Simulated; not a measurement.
# C2H3Cl3O2Si: single points with varied inputs

How do the results and run time of C2H3Cl3O2Si respond when the settings are drawn wide?

Program: an electronic-structure code, Gaussian basis. Level of theory: the settings change from run to run. These are calculated values, not measurements.

## 1. The geometry

The structure was relaxed beforehand with PBE0-D4 in a triple-zeta def2 set.

11 atoms, charge 0, spin multiplicity 1.

Atoms are counted from 1 here; the program's logs count them from 0.

Bond lengths: C1–C2 1.491 Å, C1–H9 1.092 Å, C1–H10 1.092 Å, C1–H11 1.087 Å, C2–O3 1.194 Å, C2–O4 1.364 Å, O4–Si5 1.650 Å, Si5–Cl6 2.021 Å, Si5–Cl7 2.017 Å, Si5–Cl8 2.018 Å. Angles: C2–C1–H9 109.5°, C2–C1–H10 109.6°, C2–C1–H11 109.8°, H9–C1–H10 107.2°, H9–C1–H11 110.3°, H10–C1–H11 110.4°, C1–C2–O3 126.6°, C1–C2–O4 111.4°, O3–C2–O4 122.0°, C2–O4–Si5 123.7°, O4–Si5–Cl6 104.2°, O4–Si5–Cl7 111.3°, O4–Si5–Cl8 111.3°, Cl6–Si5–Cl7 109.5°, Cl6–Si5–Cl8 109.5°, Cl7–Si5–Cl8 110.8°.

## 2. PBE-QIDH/def2-mTZVP

Set apart from the defaults: relativity set to scalar, high accuracy.

The input, in.yaml:

```yaml
crystal:
  periodic: [false, false, false]
  atoms:
    - {symbol: C, position_ang: [1.198167, -1.364496, 0.889417]}
    - {symbol: C, position_ang: [0.361520, -0.694829, -0.147611]}
    - {symbol: O, position_ang: [0.141966, -1.093056, -1.252124]}
    - {symbol: O, position_ang: [-0.155981, 0.479986, 0.313535]}
    - {symbol: Si, position_ang: [-1.127788, 1.466629, -0.582745]}
    - {symbol: Cl, position_ang: [-1.544519, 3.010365, 0.653246]}
    - {symbol: Cl, position_ang: [-0.166852, 2.154446, -2.217923]}
    - {symbol: Cl, position_ang: [-2.841842, 0.535607, -1.098134]}
    - {symbol: H, position_ang: [0.592460, -1.559700, 1.776549]}
    - {symbol: H, position_ang: [2.008360, -0.698280, 1.192067]}
    - {symbol: H, position_ang: [1.599910, -2.293672, 0.494223]}
basis:
  gaussian: {orbitals: def2-mTZVP}
hamiltonian: {xc: {name: PBE-QIDH}, pseudopotentials: {relativity: scalar}}
accuracy: high
output: {forces: true}
```

On the command line:

```
$ dft run in.yaml --threads 4 --pin off --events-out ev --progress --plain --max-ram 11315MiB
```

The log of the run, shortened:

```text
Functional definition: PBE-QIDH
  name "PBE-QIDH"
  cite "Brémond, Sancho-García, Pérez-Jiménez & Adamo, J. Chem. Phys. 141, 031101 (2014) doi:10.1063/1.4890314"
  cite "Perdew, Burke & Ernzerhof, Phys. Rev. Lett. 77, 3865 (1996) doi:10.1103/PhysRevLett.77.3865"
[...]
3563 factors; integrals over basis functions are off by at most 5.5e-8 eV
[...]
mean field -51744.37608025 eV, -1901.5707473515 hartree, gradient 1.3e-8 eV, S^2 0.000000; 0 other end points of the search recorded, 0 dependent functions left out
24 core orbitals not correlated: weight in the atoms' cores, before any rotation towards them, 1.000 or more for the frozen orbitals, at most 0.000 for the correlated occupied ones
reference -51744.37608148 eV, -1901.5707473967 hartree; 24, 24 occupied and 135, 135 virtual orbitals, 3563 factors
second order -35.91552876 eV of doubles, -0.00000000 eV of singles
[...]
Total energy: -51756.34792440 eV, -1902.0107045092 hartree
Relativity: scalar
Atom 0 at     1.198167    -1.364496     0.889417 Å, force     0.020663     0.028466     0.099679 eV/Å
Atom 1 at     0.361520    -0.694829    -0.147611 Å, force     0.154303    -0.053403     0.278312 eV/Å
Atom 2 at     0.141966    -1.093056    -1.252124 Å, force    -0.077459    -0.041843    -0.242198 eV/Å
Atom 3 at    -0.155981     0.479986     0.313535 Å, force    -0.111423     0.137310    -0.065053 eV/Å
Atom 4 at    -1.127788     1.466629    -0.582745 Å, force     0.071771    -0.084029     0.050867 eV/Å
Atom 5 at    -1.544519     3.010365     0.653246 Å, force     0.015263    -0.025253     0.000045 eV/Å
Atom 6 at    -0.166852     2.154446    -2.217923 Å, force     0.000828    -0.027761     0.030243 eV/Å
Atom 7 at    -2.841842     0.535607    -1.098134 Å, force     0.037763    -0.005128     0.014328 eV/Å
Atom 8 at     0.592460    -1.559700     1.776549 Å, force     0.093306     0.025438    -0.153406 eV/Å
Atom 9 at     2.008360    -0.698280     1.192067 Å, force    -0.131001    -0.109448    -0.062924 eV/Å
Atom 10 at     1.599910    -2.293672     0.494223 Å, force    -0.074014     0.155650     0.050107 eV/Å
Dipole moment:     0.273426    -0.139680     0.453816 e Å
```

Wall time 51 s (4 threads of Arm Neoverse V1, shared host); peak memory 1.3 GiB.

Largest force 0.323 eV/Å, dipole 2.63 D.

## 3. PBE-QIDH/6-31G

Options: unrestricted orbitals, a point charge of 1.00 e beside it, relativity set to scalar, high accuracy.

Changes to in.yaml since step 2:

```diff
@@ -15,5 +15,5 @@
 basis:
-  gaussian: {orbitals: def2-mTZVP}
+  gaussian: {orbitals: 6-31G, point_charges: [{charge: 1.00, position_ang: [6.300, 0.449, -0.927]}]}
+magnetization: {spin_polarized: true, initial_magnetization: 0}
 hamiltonian: {xc: {name: PBE-QIDH}, pseudopotentials: {relativity: scalar}}
 accuracy: high
-output: {forces: true}
```

Launched as before.

The log of the run, shortened:

```text
Functional definition: PBE-QIDH
  name "PBE-QIDH"
  cite "Brémond, Sancho-García, Pérez-Jiménez & Adamo, J. Chem. Phys. 141, 031101 (2014) doi:10.1063/1.4890314"
  cite "Perdew, Burke & Ernzerhof, Phys. Rev. Lett. 77, 3865 (1996) doi:10.1103/PhysRevLett.77.3865"
[...]
2274 factors; integrals over basis functions are off by at most 1.2e-8 eV
[...]
mean field -51732.35317043 eV, -1901.1289135649 hartree, gradient 7.4e-8 eV, S^2 0.000000; 0 other end points of the search recorded, 0 dependent functions left out
24 core orbitals not correlated: weight in the atoms' cores, before any rotation towards them, 1.000 or more for the frozen orbitals, at most 0.000 for the correlated occupied ones
reference -51732.35317148 eV, -1901.1289136035 hartree; 24, 24 occupied and 46, 46 virtual orbitals, 2274 factors
second order -18.58417861 eV of doubles, -0.00000000 eV of singles
Total energy: -51738.54789768 eV, -1901.3565655925 hartree
Relativity: scalar
```

Run time: 9.5 s. Hardware: 4 threads of Arm Neoverse V1, shared host; peak memory 0.76 GiB.

⟨S²⟩ 0.000.

## 4. CCSD/6-31G

Set apart from the defaults: correlated electrons set to outside_noble_gas.

Changes to in.yaml since step 3:

```diff
@@ -15,5 +15,4 @@
 basis:
-  gaussian: {orbitals: 6-31G, point_charges: [{charge: 1.00, position_ang: [6.300, 0.449, -0.927]}]}
-magnetization: {spin_polarized: true, initial_magnetization: 0}
-hamiltonian: {xc: {name: PBE-QIDH}, pseudopotentials: {relativity: scalar}}
-accuracy: high
+  gaussian: {orbitals: 6-31G}
+hamiltonian: {xc: {name: HF}}
+correlation: {method: ccsd, electrons: outside_noble_gas}
```

Launched as before.

The log of the run, shortened:

```text
Functional definition: HF
  name "HF"
  cite "Fock, Z. Phys. 61, 126 (1930) doi:10.1007/BF01340294"
  parent pbe
[...]
1060 factors; integrals over basis functions are off by at most 1.9e-4 eV
[...]
mean field -51552.39075382 eV, -1894.5154167374 hartree, gradient 2.8e-6 eV, S^2 0.000000; 0 other end points of the search recorded, 0 dependent functions left out
24 core orbitals not correlated: weight in the atoms' cores, before any rotation towards them, 1.000 or more for the frozen orbitals, at most 0.000 for the correlated occupied ones
reference -51552.39075382 eV, -1894.5154167374 hartree; 24, 24 occupied and 46, 46 virtual orbitals, 1060 factors
second order -16.02920105 eV of doubles, -0.00000000 eV of singles
cycle   1  -16.14669020 eV  change   -1.2e-1 eV  update   1.3e-1
[...]
cycle   8  -16.88772359 eV  change    4.5e-5 eV  update   4.7e-5
Total energy: -51569.27847741 eV, -1895.1360291326 hartree
```

Wall time 2.7 s (4 threads of Arm Neoverse V1, shared host).

T1 0.013.

## 5. B97/aug-cc-pVTZ

This run has charge -1, multiplicity 2, the search for lower states set to light.

Changes to in.yaml since step 4:

```diff
@@ -15,4 +15,6 @@
 basis:
-  gaussian: {orbitals: 6-31G}
-hamiltonian: {xc: {name: HF}}
-correlation: {method: ccsd, electrons: outside_noble_gas}
+  gaussian: {orbitals: aug-cc-pVTZ}
+total_charge: -1
+magnetization: {spin_polarized: true, initial_magnetization: 1}
+hamiltonian: {xc: {name: B97}}
+scf: {lower_state_search: light}
```

Launched as before.

The log of the run, shortened:

```text
Functional definition: B97
  name "B97"
  cite "Becke, J. Chem. Phys. 107, 8554 (1997) doi:10.1063/1.475007"
[...]
      + integral(e_c_pw_opposite_spin*poly(b97_u_opposite, cos0, cos1, cos2))
2456 factors; their error is unknown
[...]
a density is far from that of the atoms, so the factors are made again for it
2675 factors; integrals over basis functions are off by at most 8.1e-4 eV
[...]
mean field -51664.40199578 eV, -1898.6317539555 hartree, gradient 1.2e-5 eV, S^2 0.750244; 0 other end points of the search recorded, 0 dependent functions left out
reference -51664.40204807 eV, -1898.6317558772 hartree; 49, 48 occupied and 404, 405 virtual orbitals, 2675 factors
Total energy: -51664.40204807 eV, -1898.6317558772 hartree
```

Wall time 8.2 min (4 threads of Arm Neoverse V1, shared host); peak memory 5 GiB.

⟨S²⟩ 0.750.

## 6. revPBE0/def2-TZVPD

Set apart from the defaults: coordinates scaled by 0.92, density fitting with cc-pVTZ-jkfit, D4 dispersion, the search for lower states set to full.

The input, in.yaml:

```yaml
crystal:
  periodic: [false, false, false]
  atoms:
    - {symbol: C, position_ang: [1.102313, -1.255336, 0.818264]}
    - {symbol: C, position_ang: [0.332598, -0.639243, -0.135802]}
    - {symbol: O, position_ang: [0.130608, -1.005611, -1.151954]}
    - {symbol: O, position_ang: [-0.143503, 0.441587, 0.288452]}
    - {symbol: Si, position_ang: [-1.037565, 1.349299, -0.536126]}
    - {symbol: Cl, position_ang: [-1.420958, 2.769536, 0.600986]}
    - {symbol: Cl, position_ang: [-0.153504, 1.982091, -2.040490]}
    - {symbol: Cl, position_ang: [-2.614494, 0.492758, -1.010284]}
    - {symbol: H, position_ang: [0.545063, -1.434924, 1.634425]}
    - {symbol: H, position_ang: [1.847691, -0.642417, 1.096702]}
    - {symbol: H, position_ang: [1.471918, -2.110178, 0.454685]}
basis:
  gaussian: {orbitals: def2-TZVPD, fitting: {mean_field: cc-pVTZ-jkfit}}
hamiltonian: {xc: {name: revPBE0}, dispersion: d4}
scf: {lower_state_search: full}
output: {forces: true}
```

Same command.

The log of the run, shortened:

```text
Functional definition: revPBE0
  name "revPBE0"
  cite "Zhang & Yang, Phys. Rev. Lett. 80, 890 (1998) doi:10.1103/PhysRevLett.80.890"
  cite "Adamo & Barone, J. Chem. Phys. 110, 6158 (1999) doi:10.1063/1.478522"
  cite "Perdew, Burke & Ernzerhof, Phys. Rev. Lett. 77, 3865 (1996) doi:10.1103/PhysRevLett.77.3865"
[...]
890 factors; integrals over basis functions are off by at most 6.9e-1 eV
[...]
mean field -51658.47703828 eV, -1898.4140157834 hartree, gradient 3.7e-5 eV, S^2 0.000000; 0 other end points of the search recorded, 0 dependent functions left out
[...]
reference -51658.47710792 eV, -1898.4140183427 hartree; 48, 48 occupied and 314, 314 virtual orbitals, 890 factors
Total energy: -51659.52506355 eV, -1898.4525300017 hartree
Atom 0 at     1.102313    -1.255336     0.818264 Å, force     1.083343    -1.142053     0.937410 eV/Å
Atom 1 at     0.332598    -0.639243    -0.135802 Å, force     2.109153     1.158458     6.723347 eV/Å
Atom 2 at     0.130608    -1.005611    -1.151954 Å, force    -2.385123    -4.871390   -12.782818 eV/Å
Atom 3 at    -0.143503     0.441587     0.288452 Å, force     0.911035     2.140207     5.273901 eV/Å
Atom 4 at    -1.037565     1.349299    -0.536126 Å, force    -0.904028     0.961781    -0.771522 eV/Å
Atom 5 at    -1.420958     2.769536     0.600986 Å, force    -1.195340     4.348124     3.429912 eV/Å
Atom 6 at    -0.153504     1.982091    -2.040490 Å, force     2.709373     1.903306    -4.538699 eV/Å
Atom 7 at    -2.614494     0.492758    -1.010284 Å, force    -4.765471    -2.620056    -1.410091 eV/Å
Atom 8 at     0.545063    -1.434924     1.634425 Å, force    -1.999625    -0.728990     3.185577 eV/Å
Atom 9 at     1.847691    -0.642417     1.096702 Å, force     2.879122     2.240191     1.170402 eV/Å
Atom 10 at     1.471918    -2.110178     0.454685 Å, force     1.557561    -3.389579    -1.217421 eV/Å
Dipole moment:     0.210860    -0.079501     0.391074 e Å
```

It took 11 s on 4 threads of Arm Neoverse V1, shared host; peak memory 1 GiB.

Largest force 13.886 eV/Å, dipole 2.17 D.

## 7. BHLYP/6-31G

Options: density fitting with cc-pVTZ-jkfit, a point charge of 0.50 e beside it.

The input, in.yaml:

```yaml
crystal:
  periodic: [false, false, false]
  atoms:
    - {symbol: C, position_ang: [1.198167, -1.364496, 0.889417]}
    - {symbol: C, position_ang: [0.361520, -0.694829, -0.147611]}
    - {symbol: O, position_ang: [0.141966, -1.093056, -1.252124]}
    - {symbol: O, position_ang: [-0.155981, 0.479986, 0.313535]}
    - {symbol: Si, position_ang: [-1.127788, 1.466629, -0.582745]}
    - {symbol: Cl, position_ang: [-1.544519, 3.010365, 0.653246]}
    - {symbol: Cl, position_ang: [-0.166852, 2.154446, -2.217923]}
    - {symbol: Cl, position_ang: [-2.841842, 0.535607, -1.098134]}
    - {symbol: H, position_ang: [0.592460, -1.559700, 1.776549]}
    - {symbol: H, position_ang: [2.008360, -0.698280, 1.192067]}
    - {symbol: H, position_ang: [1.599910, -2.293672, 0.494223]}
basis:
  gaussian: {orbitals: 6-31G, fitting: {mean_field: cc-pVTZ-jkfit}, point_charges: [{charge: 0.50, position_ang: [5.730, 0.099, -0.591]}]}
hamiltonian: {xc: {name: BHLYP}}
output: {forces: true}
```

Launched as before.

The log of the run, shortened:

```text
Functional definition: BHLYP
  name "BHLYP"
  cite "Becke, J. Chem. Phys. 98, 1372 (1993) doi:10.1063/1.464304"
  cite "Becke, Phys. Rev. A 38, 3098 (1988) doi:10.1103/PhysRevA.38.3098"
  cite "Lee, Yang & Parr, Phys. Rev. B 37, 785 (1988) doi:10.1103/PhysRevB.37.785"
[...]
890 factors; integrals over basis functions are off by at most 2.8e-3 eV
[...]
mean field -51656.38407526 eV, -1898.3371008111 hartree, gradient 2.9e-5 eV, S^2 0.000000; 0 other end points of the search recorded, 0 dependent functions left out
[...]
reference -51656.38425810 eV, -1898.3371075305 hartree; 48, 48 occupied and 46, 46 virtual orbitals, 890 factors
Total energy: -51656.38425810 eV, -1898.3371075305 hartree
Atom 0 at     1.198167    -1.364496     0.889417 Å, force     0.016079     0.002559     0.029854 eV/Å
Atom 1 at     0.361520    -0.694829    -0.147611 Å, force     1.102719    -0.507674     2.092621 eV/Å
Atom 2 at     0.141966    -1.093056    -1.252124 Å, force    -0.397830    -0.415711    -1.707874 eV/Å
Atom 3 at    -0.155981     0.479986     0.313535 Å, force     0.930790    -0.845464     0.745761 eV/Å
Atom 4 at    -1.127788     1.466629    -0.582745 Å, force    -0.347577     0.250708     0.155189 eV/Å
Atom 5 at    -1.544519     3.010365     0.653246 Å, force    -0.436948     1.853783     1.544531 eV/Å
Atom 6 at    -0.166852     2.154446    -2.217923 Å, force     1.354776     0.851616    -2.105484 eV/Å
Atom 7 at    -2.841842     0.535607    -1.098134 Å, force    -2.124941    -1.235218    -0.630845 eV/Å
Atom 8 at     0.592460    -1.559700     1.776549 Å, force     0.149383     0.006959    -0.178655 eV/Å
Atom 9 at     2.008360    -0.698280     1.192067 Å, force    -0.167504    -0.128380    -0.019217 eV/Å
Atom 10 at     1.599910    -2.293672     0.494223 Å, force    -0.101241     0.157245     0.098657 eV/Å
Dipole moment:     0.232456    -0.223841     0.467043 e Å
```

It took 1.6 s on 4 threads of Arm Neoverse V1, shared host.

Largest force 2.645 eV/Å, dipole 2.73 D.

## 8. wB97M-V/cc-pVDZ

Changes to in.yaml since step 7:

```diff
@@ -15,4 +15,3 @@
 basis:
-  gaussian: {orbitals: 6-31G, fitting: {mean_field: cc-pVTZ-jkfit}, point_charges: [{charge: 0.50, position_ang: [5.730, 0.099, -0.591]}]}
-hamiltonian: {xc: {name: BHLYP}}
-output: {forces: true}
+  gaussian: {orbitals: cc-pVDZ}
+hamiltonian: {xc: {name: wB97M-V}}
```

Same command.

The log of the run, shortened:

```text
Functional definition: wB97M-V
  name "wB97M-V"
  cite "Mardirossian & Head-Gordon, J. Chem. Phys. 144, 214110 (2016) doi:10.1063/1.4952647"
  cite "Becke, J. Chem. Phys. 107, 8554 (1997) doi:10.1063/1.475007"
  cite "Vydrov & Van Voorhis, J. Chem. Phys. 133, 244103 (2010) doi:10.1063/1.3521275"
  # Of w^i u^j: cxij and so on, Table III.
[...]
  gx(w, u) = 1 - cx + cx01*u + cx10*w
  gss(w, u) = css00 + css04*u^4 + css10*w + css20*w^2 + css43*w^4*u^3
  gos(w, u) = cos00 + cos10*w + (cos20 + cos21*u)*w^2 + (cos60 + cos61*u)*w^6
[...]
      + integral(e_c_pw_mod_opposite_spin*gos(b97_w_opposite, b97_u_opposite)) + vv10(b, c)
1414 factors; integrals over basis functions are off by at most 9.8e-4 eV
372 factors; integrals over basis functions are off by at most 4.7e-6 eV
[...]
mean field -51664.88567597 eV, -1898.6495288748 hartree, gradient 3.2e-5 eV, S^2 0.000000; 0 other end points of the search recorded, 0 dependent functions left out
reference -51664.88571825 eV, -1898.6495304285 hartree; 48, 48 occupied and 95, 95 virtual orbitals, 1414 factors
Total energy: -51664.88571825 eV, -1898.6495304285 hartree
```

Wall time 12 s (4 threads of Arm Neoverse V1, shared host).

## 9. wPBEh/pcseg-2

Options: the search for lower states set to light.

Changes to in.yaml since step 8:

```diff
@@ -15,3 +15,4 @@
 basis:
-  gaussian: {orbitals: cc-pVDZ}
-hamiltonian: {xc: {name: wB97M-V}}
+  gaussian: {orbitals: pcseg-2}
+hamiltonian: {xc: {name: wPBEh}}
+scf: {lower_state_search: light}
```

The command is unchanged.

The log of the run, shortened:

```text
Functional definition: wPBEh
  name "wPBEh"
  cite "Heyd, Scuseria & Ernzerhof, J. Chem. Phys. 118, 8207 (2003) doi:10.1063/1.1564060"
  cite "Krukau, Vydrov, Izmaylov & Scuseria, J. Chem. Phys. 125, 224106 (2006) doi:10.1063/1.2404663"
  cite "Heyd & Scuseria, J. Chem. Phys. 120, 7274 (2004) doi:10.1063/1.1668634"
  cite "Ernzerhof & Perdew, J. Chem. Phys. 109, 3313 (1998) doi:10.1063/1.476928"
  cite "Perdew, Burke & Ernzerhof, Phys. Rev. Lett. 77, 3865 (1996) doi:10.1103/PhysRevLett.77.3865"
  parent pbe
[...]
1898 factors; their error is unknown
113 factors; integrals over basis functions are off by at most 2.9e-7 eV
[...]
mean field -51653.30575166 eV, -1898.2239745054 hartree, gradient 1.7e-5 eV, S^2 0.000000; 0 other end points of the search recorded, 0 dependent functions left out
reference -51653.30580248 eV, -1898.2239763729 hartree; 48, 48 occupied and 250, 250 virtual orbitals, 1898 factors
Total energy: -51653.30580248 eV, -1898.2239763729 hartree
```

Run time: 7.5 s. Hardware: 4 threads of Arm Neoverse V1, shared host; peak memory 0.94 GiB.

## 10. r2SCANh/6-31G*

Options: D4 dispersion, high accuracy.

Changes to in.yaml since step 9:

```diff
@@ -15,4 +15,5 @@
 basis:
-  gaussian: {orbitals: pcseg-2}
-hamiltonian: {xc: {name: wPBEh}}
-scf: {lower_state_search: light}
+  gaussian: {orbitals: "6-31G*"}
+hamiltonian: {xc: {name: r2SCANh}, dispersion: d4}
+accuracy: high
+output: {forces: true}
```

Same command.

The log of the run, shortened:

```text
Functional definition: r2SCANh
  name "r2SCANh"
  cite "Bursch, Neugebauer, Ehlert & Grimme, J. Chem. Phys. 156, 134105 (2022) doi:10.1063/5.0086040"
  cite "Furness, Kaplan, Ning, Perdew & Sun, J. Phys. Chem. Lett. 11, 8208 (2020) doi:10.1021/acs.jpclett.0c02405"
  cite "Furness, Kaplan, Ning, Perdew & Sun, J. Phys. Chem. Lett. 11, 9248 (2020) doi:10.1021/acs.jpclett.0c03077"
  parent r2scan
[...]
3075 factors; integrals over basis functions are off by at most 1.9e-8 eV
[...]
mean field -51659.65563157 eV, -1898.4573282880 hartree, gradient 5.6e-8 eV, S^2 0.000000; 0 other end points of the search recorded, 0 dependent functions left out
[...]
reference -51659.65563223 eV, -1898.4573283121 hartree; 48, 48 occupied and 94, 94 virtual orbitals, 3075 factors
Total energy: -51659.77060921 eV, -1898.4615536382 hartree
[...]
Atom 1 at     0.361520    -0.694829    -0.147611 Å, force     0.264044    -0.200633     0.326817 eV/Å
Atom 2 at     0.141966    -1.093056    -1.252124 Å, force    -0.167438    -0.225389    -0.723696 eV/Å
Atom 3 at    -0.155981     0.479986     0.313535 Å, force     0.055854     0.240667     0.485491 eV/Å
Atom 4 at    -1.127788     1.466629    -0.582745 Å, force    -0.104968     0.070362    -0.148820 eV/Å
Atom 5 at    -1.544519     3.010365     0.653246 Å, force    -0.039417     0.161928     0.139981 eV/Å
Atom 6 at    -0.166852     2.154446    -2.217923 Å, force     0.120927     0.087295    -0.191063 eV/Å
Atom 7 at    -2.841842     0.535607    -1.098134 Å, force    -0.208467    -0.111780    -0.053621 eV/Å
Atom 8 at     0.592460    -1.559700     1.776549 Å, force    -0.019668    -0.017332     0.068986 eV/Å
Atom 9 at     2.008360    -0.698280     1.192067 Å, force     0.055842     0.029989     0.035899 eV/Å
Atom 10 at     1.599910    -2.293672     0.494223 Å, force     0.017705    -0.051482    -0.032378 eV/Å
Dipole moment:     0.295887    -0.177154     0.453549 e Å
```

Run time: 21 s. Hardware: 4 threads of Arm Neoverse V1, shared host; peak memory 0.94 GiB.

Largest force 0.776 eV/Å, dipole 2.74 D.

## 11. The runs in one table

| level | charge | multiplicity | geometry | functions | energy (eV) | time |
| --- | --- | --- | --- | --- | --- | --- |
| PBE-QIDH/def2-mTZVP | 0 | 1 | relaxed | 183 | -51756.348 | 51 s |
| PBE-QIDH/6-31G | 0 | 1 | relaxed, point charge | 94 | -51738.548 | 9.5 s |
| CCSD/6-31G | 0 | 1 | relaxed | 94 | -51569.278 | 2.7 s |
| B97/aug-cc-pVTZ | -1 | 2 | relaxed | 453 | -51664.402 | 8.2 min |
| revPBE0/def2-TZVPD | 0 | 1 | scaled | 362 | -51659.525 | 11 s |
| BHLYP/6-31G | 0 | 1 | relaxed, point charge | 94 | -51656.384 | 1.6 s |
| wB97M-V/cc-pVDZ | 0 | 1 | relaxed | 143 | -51664.886 | 12 s |
| wPBEh/pcseg-2 | 0 | 1 | relaxed | 298 | -51653.306 | 7.5 s |
| r2SCANh/6-31G* | 0 | 1 | relaxed | 142 | -51659.771 | 21 s |

## 12. Results

| quantity | value |
| --- | --- |
| runs | 9 |
| quickest | BHLYP/6-31G, 1.6 s |
| slowest | B97/aug-cc-pVTZ, 8.2 min |
| spread of total energies, same state and geometry | 187.1 eV |
| dipole, same state and geometry | 2.63 to 2.74 D |

What this shows: Run time spans a factor of 299, from BHLYP/6-31G to B97/aug-cc-pVTZ. The jobs differ in tasks and options as well as level. Total energies at one charge and spin differ by 187 eV between levels, so only differences within one level mean anything. Some of these runs are scalar-relativistic and others not, which shifts the totals of all-electron atoms past neon by several eV an atom and more; core potentials, where a basis has them, take the core out of the total altogether. At the PBE0-D4/def2-TZVP geometry and in the same state, the sound runs without point charges leave forces up to 0.78 eV/Å (r2SCANh/6-31G*), against 13.9 eV/Å where the atoms were moved.
